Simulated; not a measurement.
# Er in [Xe] 4f12 6s2: an all-electron calculation

Wanted: eigenvalues, radial structure and energy terms of neutral erbium.

Program: a radial shooting solver on a logarithmic mesh, Libxc functionals. Level of theory: Dirac Kohn-Sham, LDA (Slater exchange, Perdew-Wang correlation), spin-unpolarised, spherical densities, finite nucleus; open shells fill j = l - 1/2 first. These are calculated values, not measurements, unless marked.

## 1. The system

- element: erbium (Z = 68)
- charge: 0
- electrons: 68
- configuration: [Xe] 4f12 6s2
- nuclear rms radius: 5.2516 fm

## 2. Self-consistent calculation

Settings of this run:

```text
Z 68
configuration [Xe] 4f12 6s2 5d0 6p0 7s0 5f0
relativity Dirac
functional lda,pw
spin unpolarised
j_filling energy
nucleus finite rms 5.2516 fm
c 137.035999084
```

**Question.** What will this run give?

As calculated:

```
                        quantity                   value
                    total energy     -13090.1330 hartree
exchange-correlation share of it                  2.07 %
                            −T/E                  1.1032
          highest occupied level        4f7/2, -2.824 eV
    most extended occupied level  6s1/2, <r> = 3.96 bohr
 radius at density 0.001 e/bohr³               5.08 bohr
    maxima of the radial density                       4
         ionisation energy, NIST         6.108 (exp.) eV
```

6 principal shells are occupied and 4 maxima appear in the radial density; where shells overlap, one shows as a shoulder or not at all. Relativity lifts −T/E to 1.103. The top level binds by 2.824 eV, 46 % of the NIST ionisation energy of 6.108 eV; the potential of a semilocal functional falls off too fast, so its top eigenvalue is too shallow. Spin polarisation and multiplet splitting are left out.

**Sources of the measured values.**

From NIST: ionisation energy of Er 6.1077 ± 0.001 eV.

Run time: the run behind this took 0.27 s (wall time) on one thread (processor not recorded).
